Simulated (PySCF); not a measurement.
# From one method to the next for Bi2, part 3 of 4

PySCF 2.14.0; each run moves one setting of the base script, with the edits that it forces. Earlier steps stand in the parts before.

## (5) ROKS

Variant 3 changes SCF type: RKS → ROKS.

Input file input.py:

```python
from pyscf import gto, dft
from pyscf.geomopt.geometric_solver import optimize

mol = gto.M(
    atom='Bi 0 0 0; Bi 0 0 2.774',
    basis='lanl2dz',
    ecp={'Bi': 'lanl2dz'},
    charge=0,
    spin=0,
    symmetry=True,
    verbose=4,
)
mf = dft.ROKS(mol, xc='blyp')
mf.kernel()
g = mf.nuc_grad_method()
g.grid_response = True
mol_eq = optimize(g.as_scanner(), maxsteps=30)
print('optimised geometry (angstrom)')
print(mol_eq.tostring('raw'))
print('orbital energies (hartree):', mf.mo_energy[..., max(0, mol.nelec[1]-3):mol.nelec[0]+3].round(4))
```

Command:

```bash
OMP_NUM_THREADS=1 python input.py
```

Log:

```text
[lines on the frontier levels of each cycle are left out]
PySCF version 2.14.0

[INPUT] verbose = 4
[INPUT] num. atoms = 2
[INPUT] num. electrons = 10
[INPUT] charge = 0
[INPUT] spin (= nelec alpha-beta = 2S) = 0
[INPUT] symmetry True subgroup None
[INPUT] Mole.unit = angstrom
[INPUT] Symbol           X                Y                Z      unit          X                Y                Z       unit  Magmom
[INPUT]  1 Bi     0.000000000000   0.000000000000   0.000000000000 AA    0.000000000000   0.000000000000   0.000000000000 Bohr   0.0
[INPUT]  2 Bi     0.000000000000   0.000000000000   2.774000000000 AA    0.000000000000   0.000000000000   5.242100269543 Bohr   0.0

nuclear repulsion = 4.7690808482336
point group symmetry = Dooh
symmetry origin: [0.         0.         2.62105013]
symmetry axis x: [1. 0. 0.]
symmetry axis y: [0. 1. 0.]
symmetry axis z: [0. 0. 1.]
num. orbitals of irrep A1g = 4
num. orbitals of irrep E1gx = 2
num. orbitals of irrep E1gy = 2
num. orbitals of irrep A1u = 4
num. orbitals of irrep E1uy = 2
num. orbitals of irrep E1ux = 2
number of shells = 8
number of NR pGTOs = 24
number of NR cGTOs = 16
basis = lanl2dz
ecp = {'Bi': 'lanl2dz'}

******** <class 'pyscf.dft.rks_symm.SymAdaptedROKS'> ********
method = SymAdaptedROKS
initial guess = minao
damping factor = 0
level_shift factor = 0
DIIS = <class 'pyscf.scf.diis.CDIIS'>
diis_start_cycle = 1
diis_space = 8
diis_damp = 0
SCF conv_tol = 1e-09
SCF conv_tol_grad = None
SCF max_cycles = 50
direct_scf = True
direct_scf_tol = 1e-13
num. doubly occ = 5  num. singly occ = 0
XC library pyscf.dft.libxc version 7.0.0
    S. Lehtola, C. Steigemann, M. J.T. Oliveira, and M. A.L. Marques.,  SoftwareX 7, 1–5 (2018)
XC functionals = blyp
    A. D. Becke.,  Phys. Rev. A 38, 3098 (1988)
    C. Lee, W. Yang, and R. G. Parr.,  Phys. Rev. B 37, 785 (1988)
    B. Miehlich, A. Savin, H. Stoll, and H. Preuss.,  Chem. Phys. Lett. 157, 200 (1989)
radial grids:
    Treutler-Ahlrichs [JCP 102, 346 (1995); DOI:10.1063/1.469408] (M4) radial grids

becke partition: Becke, JCP 88, 2547 (1988); DOI:10.1063/1.454033
pruning grids: <function nwchem_prune>
grids dens level: 3
symmetrized grids: True
atomic radii adjust function: <function treutler_atomic_radii_adjust>
small_rho_cutoff = 0
Freeze 0 electrons in irreps []
    10 free electrons in irreps A1g E1gx E1gy A1u E1uy E1ux
Set gradient conv threshold to 3.16228e-05
tot grids = 46888
init E= -6.42280209681297
cycle= 1 E= -10.8323125466197  delta_E= -4.41  |g|= 0.268  |ddm|= 2.74
cycle= 2 E= -10.87402528619  delta_E= -0.0417  |g|= 0.0864  |ddm|= 0.702
cycle= 3 E= -10.8796020367487  delta_E= -0.00558  |g|= 0.00432  |ddm|= 0.183
cycle= 4 E= -10.8796148300304  delta_E= -1.28e-05  |g|= 0.000173  |ddm|= 0.00659
cycle= 5 E= -10.8796148512131  delta_E= -2.12e-08  |g|= 2.66e-07  |ddm|= 0.000296
cycle= 6 E= -10.8796148512132  delta_E= -4.44e-14  |g|= 4.97e-09  |ddm|= 5.96e-07
Extra cycle  E= -10.8796148512132  delta_E= 7.11e-15  |g|= 1.91e-09  |ddm|= 1.39e-08
converged SCF energy = -10.8796148512132
Create scanner for <class 'pyscf.grad.roks.Gradients'>
Create scanner for <class 'pyscf.dft.rks_symm.SymAdaptedROKS'>
input.py

Current date and time:

#|     Arguments passed to driver run_optimizer():      |#
logIni                    <dir>
maxiter                   30
----------------------------------------------------------
Custom engine selected.
Bonds will be generated from interatomic distances less than 1.20 times sum of covalent radii
6 internal coordinates being used (instead of 6 Cartesians)
Internal coordinate system (atoms numbered from 1):
Distance 1-2
Translation-X 1-2
Translation-Y 1-2
Translation-Z 1-2
Rotation-A 1-2
Rotation-B 1-2
Rotation-C 1-2
> ===== Optimization Info: ====
> Job type: Energy minimization
> Maximum number of optimization cycles: 30
> Initial / maximum trust radius (Angstrom): 0.100 / 0.300
> Convergence Criteria:
> Will converge when all 5 criteria are reached:
>  |Delta-E| < 1.00e-06
>  RMS-Grad  < 3.00e-04
>  Max-Grad  < 4.50e-04
>  RMS-Disp  < 1.20e-03
>  Max-Disp  < 1.80e-03
> === End Optimization Info ===

Geometry optimization cycle 1
Cartesian coordinates (Angstrom)
 Atom        New coordinates             dX        dY        dZ
  Bi   0.000000   0.000000   0.000000    0.000000  0.000000  0.000000
  Bi   0.000000   0.000000   2.774000    0.000000  0.000000  0.000000

WARN: Unable to to identify input symmetry using original axes.
Different symmetry axes will be used.

WARN: Mole.unit (angstrom) is changed to Bohr

New geometry
   1 Bi     0.000000000000   0.000000000000  -1.387000000000 AA    0.000000000000   0.000000000000  -2.621050134772 Bohr
   2 Bi     0.000000000000   0.000000000000   1.387000000000 AA    0.000000000000   0.000000000000   2.621050134772 Bohr

******** <class 'pyscf.scf.hf.SymAdaptedROKS_Scanner'> ********
method = SymAdaptedROKS_Scanner
initial guess = minao
damping factor = 0
level_shift factor = 0
DIIS = <class 'pyscf.scf.diis.CDIIS'>
diis_start_cycle = 1
diis_space = 8
diis_damp = 0
SCF conv_tol = 1e-09
SCF conv_tol_grad = None
SCF max_cycles = 50
direct_scf = True
direct_scf_tol = 1e-13
num. doubly occ = 5  num. singly occ = 0
XC library pyscf.dft.libxc version 7.0.0
    S. Lehtola, C. Steigemann, M. J.T. Oliveira, and M. A.L. Marques.,  SoftwareX 7, 1–5 (2018)
XC functionals = blyp
    A. D. Becke.,  Phys. Rev. A 38, 3098 (1988)
    C. Lee, W. Yang, and R. G. Parr.,  Phys. Rev. B 37, 785 (1988)
    B. Miehlich, A. Savin, H. Stoll, and H. Preuss.,  Chem. Phys. Lett. 157, 200 (1989)
radial grids:
    Treutler-Ahlrichs [JCP 102, 346 (1995); DOI:10.1063/1.469408] (M4) radial grids

becke partition: Becke, JCP 88, 2547 (1988); DOI:10.1063/1.454033
pruning grids: <function nwchem_prune>
grids dens level: 3
symmetrized grids: True
atomic radii adjust function: <function treutler_atomic_radii_adjust>
small_rho_cutoff = 0
Freeze 0 electrons in irreps []
    10 free electrons in irreps A1g E1gx E1gy A1u E1uy E1ux
Set gradient conv threshold to 3.16228e-05
tot grids = 46888
init E= -10.8796148512132
cycle= 1 E= -10.8796148512132  delta_E= -2.13e-14  |g|= 7.34e-10  |ddm|= 5.06e-09
Extra cycle  E= -10.8796148512132  delta_E= 7.11e-15  |g|= 2.83e-10  |ddm|= 1.9e-09
converged SCF energy = -10.8796148512132

******** <class 'pyscf.grad.rhf.Gradients_Scanner'> for <class 'pyscf.scf.hf.SymAdaptedROKS_Scanner'> ********
unit = Eh/Bohr
grid_response = True
--------------- SymAdaptedROKS_Scanner gradients ---------------
         x                y                z
0 Bi     0.0000000000     0.0000000000    -0.0233872125
1 Bi     0.0000000000     0.0000000000     0.0233872125
----------------------------------------------
cycle 1: E = -10.8796148512  dE = -10.8796  norm(grad) = 0.0330745
Step    0 : Gradient = 2.339e-02/2.339e-02 (rms/max) Energy = -10.8796148512
Hessian Eigenvalues: 5.00000e-02 5.00000e-02 5.00000e-02 ... 5.00000e-02 5.00000e-02 5.42235e-02

Geometry optimization cycle 2
Cartesian coordinates (Angstrom)
 Atom        New coordinates             dX        dY        dZ
  Bi   0.000000   0.000000   0.100000    0.000000  0.000000  1.487000
  Bi   0.000000   0.000000   2.674000    0.000000  0.000000  1.287000
New geometry
   1 Bi     0.000000000000   0.000000000000  -1.286999999997 AA    0.000000000000   0.000000000000  -2.432077522309 Bohr
   2 Bi     0.000000000000   0.000000000000   1.286999999997 AA    0.000000000000   0.000000000000   2.432077522309 Bohr

******** <class 'pyscf.scf.hf.SymAdaptedROKS_Scanner'> ********
method = SymAdaptedROKS_Scanner
initial guess = minao
damping factor = 0
level_shift factor = 0
DIIS = <class 'pyscf.scf.diis.CDIIS'>
diis_start_cycle = 1
diis_space = 8
diis_damp = 0
SCF conv_tol = 1e-09
SCF conv_tol_grad = None
SCF max_cycles = 50
direct_scf = True
direct_scf_tol = 1e-13
num. doubly occ = 5  num. singly occ = 0
XC library pyscf.dft.libxc version 7.0.0
    S. Lehtola, C. Steigemann, M. J.T. Oliveira, and M. A.L. Marques.,  SoftwareX 7, 1–5 (2018)
XC functionals = blyp
    A. D. Becke.,  Phys. Rev. A 38, 3098 (1988)
    C. Lee, W. Yang, and R. G. Parr.,  Phys. Rev. B 37, 785 (1988)
    B. Miehlich, A. Savin, H. Stoll, and H. Preuss.,  Chem. Phys. Lett. 157, 200 (1989)
radial grids:
    Treutler-Ahlrichs [JCP 102, 346 (1995); DOI:10.1063/1.469408] (M4) radial grids

becke partition: Becke, JCP 88, 2547 (1988); DOI:10.1063/1.454033
pruning grids: <function nwchem_prune>
grids dens level: 3
symmetrized grids: True
atomic radii adjust function: <function treutler_atomic_radii_adjust>
small_rho_cutoff = 0
Freeze 0 electrons in irreps []
    10 free electrons in irreps A1g E1gx E1gy A1u E1uy E1ux
Set gradient conv threshold to 3.16228e-05
tot grids = 46888
init E= -10.9093340146901
cycle= 1 E= -10.8794655867801  delta_E= 0.0299  |g|= 0.0329  |ddm|= 0.0884
cycle= 2 E= -10.8800897549582  delta_E= -0.000624  |g|= 0.0129  |ddm|= 0.0822
cycle= 3 E= -10.8802038354593  delta_E= -0.000114  |g|= 0.000334  |ddm|= 0.0244
cycle= 4 E= -10.8802039177005  delta_E= -8.22e-08  |g|= 3.58e-06  |ddm|= 0.000733
cycle= 5 E= -10.8802039177102  delta_E= -9.65e-12  |g|= 7.53e-08  |ddm|= 8.91e-06
Extra cycle  E= -10.8802039177102  delta_E= 1.07e-14  |g|= 3.13e-08  |ddm|= 2.12e-07
converged SCF energy = -10.8802039177102

******** <class 'pyscf.grad.rhf.Gradients_Scanner'> for <class 'pyscf.scf.hf.SymAdaptedROKS_Scanner'> ********
unit = Eh/Bohr
grid_response = True
--------------- SymAdaptedROKS_Scanner gradients ---------------
         x                y                z
0 Bi     0.0000000000     0.0000000000     0.0260486252
1 Bi     0.0000000000     0.0000000000    -0.0260486252
----------------------------------------------
cycle 2: E = -10.8802039177  dE = -0.000589066  norm(grad) = 0.0368383
Step    1 : Displace = 1.000e-01/1.000e-01 (rms/max) Trust = 1.000e-01 (=) Grad = 2.605e-02/2.605e-02 (rms/max) E (change) = -10.8802039177 (-5.891e-04) Quality = 0.119
[... 9 lines left out ...]
   2 Bi     0.000000000000   0.000000000000   1.339691784809 AA    0.000000000000   0.000000000000   2.531650564619 Bohr

******** <class 'pyscf.scf.hf.SymAdaptedROKS_Scanner'> ********
method = SymAdaptedROKS_Scanner
initial guess = minao
damping factor = 0
level_shift factor = 0
DIIS = <class 'pyscf.scf.diis.CDIIS'>
diis_start_cycle = 1
diis_space = 8
diis_damp = 0
SCF conv_tol = 1e-09
SCF conv_tol_grad = None
SCF max_cycles = 50
direct_scf = True
direct_scf_tol = 1e-13
num. doubly occ = 5  num. singly occ = 0
XC library pyscf.dft.libxc version 7.0.0
    S. Lehtola, C. Steigemann, M. J.T. Oliveira, and M. A.L. Marques.,  SoftwareX 7, 1–5 (2018)
XC functionals = blyp
    A. D. Becke.,  Phys. Rev. A 38, 3098 (1988)
    C. Lee, W. Yang, and R. G. Parr.,  Phys. Rev. B 37, 785 (1988)
    B. Miehlich, A. Savin, H. Stoll, and H. Preuss.,  Chem. Phys. Lett. 157, 200 (1989)
radial grids:
    Treutler-Ahlrichs [JCP 102, 346 (1995); DOI:10.1063/1.469408] (M4) radial grids

becke partition: Becke, JCP 88, 2547 (1988); DOI:10.1063/1.454033
pruning grids: <function nwchem_prune>
grids dens level: 3
symmetrized grids: True
atomic radii adjust function: <function treutler_atomic_radii_adjust>
small_rho_cutoff = 0
Freeze 0 electrons in irreps []
    10 free electrons in irreps A1g E1gx E1gy A1u E1uy E1ux
Set gradient conv threshold to 3.16228e-05
tot grids = 46888
init E= -10.8673922799824
cycle= 1 E= -10.8820026159548  delta_E= -0.0146  |g|= 0.0164  |ddm|= 0.0502
cycle= 2 E= -10.8821627621119  delta_E= -0.00016  |g|= 0.00614  |ddm|= 0.0375
cycle= 3 E= -10.8821888914281  delta_E= -2.61e-05  |g|= 0.000194  |ddm|= 0.0109
cycle= 4 E= -10.8821889195143  delta_E= -2.81e-08  |g|= 1.69e-06  |ddm|= 0.00043
cycle= 5 E= -10.8821889195164  delta_E= -2.14e-12  |g|= 1.85e-08  |ddm|= 3.88e-06
Extra cycle  E= -10.8821889195164  delta_E= 1.24e-14  |g|= 7.17e-09  |ddm|= 5.26e-08
converged SCF energy = -10.8821889195164

******** <class 'pyscf.grad.rhf.Gradients_Scanner'> for <class 'pyscf.scf.hf.SymAdaptedROKS_Scanner'> ********
unit = Eh/Bohr
grid_response = True
--------------- SymAdaptedROKS_Scanner gradients ---------------
         x                y                z
0 Bi     0.0000000000     0.0000000000    -0.0042954087
1 Bi     0.0000000000     0.0000000000     0.0042954087
----------------------------------------------
cycle 3: E = -10.8821889195  dE = -0.001985  norm(grad) = 0.00607463
Step    2 : Displace = 5.269e-02/5.269e-02 (rms/max) Trust = 5.000e-02 (-) Grad = 4.295e-03/4.295e-03 (rms/max) E (change) = -10.8821889195 (-1.985e-03) Quality = 0.765
Hessian Eigenvalues: 5.00000e-02 5.00000e-02 5.00000e-02 ... 5.00000e-02 5.00000e-02 1.52371e-01

Geometry optimization cycle 4
Cartesian coordinates (Angstrom)
 Atom        New coordinates             dX        dY        dZ
  Bi   0.000000   0.000000   0.054767    0.000000  0.000000  1.394459
  Bi   0.000000   0.000000   2.719233    0.000000  0.000000  1.379541
New geometry
   1 Bi     0.000000000000   0.000000000000  -1.332232896829 AA    0.000000000000   0.000000000000  -2.517555309143 Bohr
   2 Bi     0.000000000000   0.000000000000   1.332232896829 AA    0.000000000000   0.000000000000   2.517555309143 Bohr

******** <class 'pyscf.scf.hf.SymAdaptedROKS_Scanner'> ********
method = SymAdaptedROKS_Scanner
initial guess = minao
damping factor = 0
level_shift factor = 0
DIIS = <class 'pyscf.scf.diis.CDIIS'>
diis_start_cycle = 1
diis_space = 8
diis_damp = 0
SCF conv_tol = 1e-09
SCF conv_tol_grad = None
SCF max_cycles = 50
direct_scf = True
direct_scf_tol = 1e-13
num. doubly occ = 5  num. singly occ = 0
XC library pyscf.dft.libxc version 7.0.0
    S. Lehtola, C. Steigemann, M. J.T. Oliveira, and M. A.L. Marques.,  SoftwareX 7, 1–5 (2018)
XC functionals = blyp
    A. D. Becke.,  Phys. Rev. A 38, 3098 (1988)
    C. Lee, W. Yang, and R. G. Parr.,  Phys. Rev. B 37, 785 (1988)
    B. Miehlich, A. Savin, H. Stoll, and H. Preuss.,  Chem. Phys. Lett. 157, 200 (1989)
radial grids:
    Treutler-Ahlrichs [JCP 102, 346 (1995); DOI:10.1063/1.469408] (M4) radial grids

becke partition: Becke, JCP 88, 2547 (1988); DOI:10.1063/1.454033
pruning grids: <function nwchem_prune>
grids dens level: 3
symmetrized grids: True
atomic radii adjust function: <function treutler_atomic_radii_adjust>
small_rho_cutoff = 0
Freeze 0 electrons in irreps []
    10 free electrons in irreps A1g E1gx E1gy A1u E1uy E1ux
Set gradient conv threshold to 3.16228e-05
tot grids = 46888
init E= -10.8843636612171
cycle= 1 E= -10.8822550813507  delta_E= 0.00211  |g|= 0.00237  |ddm|= 0.00672
cycle= 2 E= -10.8822583841601  delta_E= -3.3e-06  |g|= 0.000898  |ddm|= 0.00555
cycle= 3 E= -10.8822589440279  delta_E= -5.6e-07  |g|= 2.47e-05  |ddm|= 0.00162
cycle= 4 E= -10.8822589444808  delta_E= -4.53e-10  |g|= 2.31e-07  |ddm|= 5.43e-05
Extra cycle  E= -10.8822589444809  delta_E= -4.97e-14  |g|= 8.14e-08  |ddm|= 7.01e-07
converged SCF energy = -10.8822589444809

******** <class 'pyscf.grad.rhf.Gradients_Scanner'> for <class 'pyscf.scf.hf.SymAdaptedROKS_Scanner'> ********
unit = Eh/Bohr
grid_response = True
--------------- SymAdaptedROKS_Scanner gradients ---------------
         x                y                z
0 Bi     0.0000000000     0.0000000000    -0.0006404389
1 Bi     0.0000000000     0.0000000000     0.0006404389
----------------------------------------------
cycle 4: E = -10.8822589445  dE = -7.0025e-05  norm(grad) = 0.000905717
Step    3 : Displace = 7.459e-03/7.459e-03 (rms/max) Trust = 7.071e-02 (+) Grad = 6.404e-04/6.404e-04 (rms/max) E (change) = -10.8822589445 (-7.002e-05) Quality = 1.157
Hessian Eigenvalues: 5.00000e-02 5.00000e-02 5.00000e-02 ... 5.00000e-02 5.00000e-02 1.29652e-01

Geometry optimization cycle 5
Cartesian coordinates (Angstrom)
 Atom        New coordinates             dX        dY        dZ
  Bi   0.000000   0.000000   0.056074    0.000000  0.000000  1.388307
  Bi   0.000000   0.000000   2.717926    0.000000  0.000000  1.385693
New geometry
   1 Bi     0.000000000000   0.000000000000  -1.330925919770 AA    0.000000000000   0.000000000000  -2.515085480450 Bohr
   2 Bi     0.000000000000   0.000000000000   1.330925919770 AA    0.000000000000   0.000000000000   2.515085480450 Bohr

******** <class 'pyscf.scf.hf.SymAdaptedROKS_Scanner'> ********
method = SymAdaptedROKS_Scanner
initial guess = minao
damping factor = 0
level_shift factor = 0
DIIS = <class 'pyscf.scf.diis.CDIIS'>
diis_start_cycle = 1
diis_space = 8
diis_damp = 0
SCF conv_tol = 1e-09
SCF conv_tol_grad = None
SCF max_cycles = 50
direct_scf = True
direct_scf_tol = 1e-13
num. doubly occ = 5  num. singly occ = 0
XC library pyscf.dft.libxc version 7.0.0
    S. Lehtola, C. Steigemann, M. J.T. Oliveira, and M. A.L. Marques.,  SoftwareX 7, 1–5 (2018)
XC functionals = blyp
    A. D. Becke.,  Phys. Rev. A 38, 3098 (1988)
    C. Lee, W. Yang, and R. G. Parr.,  Phys. Rev. B 37, 785 (1988)
    B. Miehlich, A. Savin, H. Stoll, and H. Preuss.,  Chem. Phys. Lett. 157, 200 (1989)
radial grids:
    Treutler-Ahlrichs [JCP 102, 346 (1995); DOI:10.1063/1.469408] (M4) radial grids

becke partition: Becke, JCP 88, 2547 (1988); DOI:10.1063/1.454033
pruning grids: <function nwchem_prune>
grids dens level: 3
symmetrized grids: True
atomic radii adjust function: <function treutler_atomic_radii_adjust>
small_rho_cutoff = 0
Freeze 0 electrons in irreps []
    10 free electrons in irreps A1g E1gx E1gy A1u E1uy E1ux
Set gradient conv threshold to 3.16228e-05
tot grids = 46888
init E= -10.8826300079242
cycle= 1 E= -10.8822603610511  delta_E= 0.00037  |g|= 0.000414  |ddm|= 0.00119
cycle= 2 E= -10.8822604621888  delta_E= -1.01e-07  |g|= 0.000157  |ddm|= 0.00097
cycle= 3 E= -10.8822604792937  delta_E= -1.71e-08  |g|= 4.42e-06  |ddm|= 0.000283
cycle= 4 E= -10.8822604793083  delta_E= -1.45e-11  |g|= 4.04e-08  |ddm|= 9.75e-06
Extra cycle  E= -10.8822604793083  delta_E= -3.55e-14  |g|= 1.43e-08  |ddm|= 1.23e-07
converged SCF energy = -10.8822604793083

******** <class 'pyscf.grad.rhf.Gradients_Scanner'> for <class 'pyscf.scf.hf.SymAdaptedROKS_Scanner'> ********
unit = Eh/Bohr
grid_response = True
--------------- SymAdaptedROKS_Scanner gradients ---------------
         x                y                z
0 Bi     0.0000000000     0.0000000000     0.0000200264
1 Bi     0.0000000000     0.0000000000    -0.0000200264
----------------------------------------------
cycle 5: E = -10.8822604793  dE = -1.53483e-06  norm(grad) = 2.83217e-05
Step    4 : Displace = 1.307e-03/1.307e-03 (rms/max) Trust = 1.000e-01 (+) Grad = 2.003e-05/2.003e-05 (rms/max) E (change) = -10.8822604793 (-1.535e-06) Quality = 0.970
Hessian Eigenvalues: 5.00000e-02 5.00000e-02 5.00000e-02 ... 5.00000e-02 5.00000e-02 1.33707e-01

Geometry optimization cycle 6
Cartesian coordinates (Angstrom)
 Atom        New coordinates             dX        dY        dZ
  Bi   0.000000   0.000000   0.056034    0.000000  0.000000  1.386960
  Bi   0.000000   0.000000   2.717966    0.000000  0.000000  1.387040
New geometry
   1 Bi     0.000000000000   0.000000000000  -1.330965549569 AA    0.000000000000   0.000000000000  -2.515160369917 Bohr
   2 Bi     0.000000000000   0.000000000000   1.330965549569 AA    0.000000000000   0.000000000000   2.515160369917 Bohr

******** <class 'pyscf.scf.hf.SymAdaptedROKS_Scanner'> ********
method = SymAdaptedROKS_Scanner
initial guess = minao
damping factor = 0
level_shift factor = 0
DIIS = <class 'pyscf.scf.diis.CDIIS'>
diis_start_cycle = 1
diis_space = 8
diis_damp = 0
SCF conv_tol = 1e-09
SCF conv_tol_grad = None
SCF max_cycles = 50
direct_scf = True
direct_scf_tol = 1e-13
num. doubly occ = 5  num. singly occ = 0
XC library pyscf.dft.libxc version 7.0.0
    S. Lehtola, C. Steigemann, M. J.T. Oliveira, and M. A.L. Marques.,  SoftwareX 7, 1–5 (2018)
XC functionals = blyp
    A. D. Becke.,  Phys. Rev. A 38, 3098 (1988)
    C. Lee, W. Yang, and R. G. Parr.,  Phys. Rev. B 37, 785 (1988)
    B. Miehlich, A. Savin, H. Stoll, and H. Preuss.,  Chem. Phys. Lett. 157, 200 (1989)
radial grids:
    Treutler-Ahlrichs [JCP 102, 346 (1995); DOI:10.1063/1.469408] (M4) radial grids

becke partition: Becke, JCP 88, 2547 (1988); DOI:10.1063/1.454033
pruning grids: <function nwchem_prune>
grids dens level: 3
symmetrized grids: True
atomic radii adjust function: <function treutler_atomic_radii_adjust>
small_rho_cutoff = 0
Freeze 0 electrons in irreps []
    10 free electrons in irreps A1g E1gx E1gy A1u E1uy E1ux
Set gradient conv threshold to 3.16228e-05
tot grids = 46888
init E= -10.8822492751424
cycle= 1 E= -10.8822604806923  delta_E= -1.12e-05  |g|= 1.26e-05  |ddm|= 3.61e-05
cycle= 2 E= -10.8822604807854  delta_E= -9.3e-11  |g|= 4.76e-06  |ddm|= 2.94e-05
Extra cycle  E= -10.8822604807987  delta_E= -1.33e-11  |g|= 1.87e-06  |ddm|= 1.18e-05
converged SCF energy = -10.8822604807987

******** <class 'pyscf.grad.rhf.Gradients_Scanner'> for <class 'pyscf.scf.hf.SymAdaptedROKS_Scanner'> ********
unit = Eh/Bohr
grid_response = True
--------------- SymAdaptedROKS_Scanner gradients ---------------
         x                y                z
0 Bi     0.0000000000     0.0000000000    -0.0000001966
1 Bi     0.0000000000     0.0000000000     0.0000001966
----------------------------------------------
cycle 6: E = -10.8822604808  dE = -1.49038e-09  norm(grad) = 2.77995e-07
Step    5 : Displace = 3.963e-05/3.963e-05 (rms/max) Trust = 1.414e-01 (+) Grad = 1.966e-07/1.966e-07 (rms/max) E (change) = -10.8822604808 (-1.490e-09) Quality = 0.994
Hessian Eigenvalues: 5.00000e-02 5.00000e-02 5.00000e-02 ... 5.00000e-02 5.00000e-02 1.33707e-01
Converged! =D

    #| If this code has benefited your research, please support us by citing: |#
    #| Wang, L.-P.; Song, C.C. (2016) "Geometry optimization made simple with |#
    #| translation and rotation coordinates", J. Chem, Phys. 144, 214108.     |#
    #|                                     |#
optimised geometry (angstrom)
Bi          0.00000000        0.00000000       -1.33096555
Bi          0.00000000        0.00000000        1.33096555
orbital energies (hartree): [-0.2144 -0.1886 -0.1886 -0.1232 -0.1232 -0.0398]
```

Wall time 5.6 s (1 thread of Arm Neoverse V1, shared host).

This run: at the starting geometry E(SCF) = -10.879615 Eh (no change), 6 cycles, optimised bond 2.662 Å in 6 steps; the optimisation lowers the energy by 0.072 eV.

Step by step:

| step | energy from step 1 (hartree) |
| --- | --- |
| 1 | 0.000000 |
| 2 | -0.000589 |
| 3 | -0.002574 |
| 4 | -0.002644 |
| 5 | -0.002646 |
| 6 | -0.002646 |

The bond:

| bond | before (Å) | after (Å) | change (Å) |
| --- | --- | --- | --- |
| Bi1–Bi2 | 2.774 | 2.662 | -0.112 |

(Part 3 of 4 ends here.)
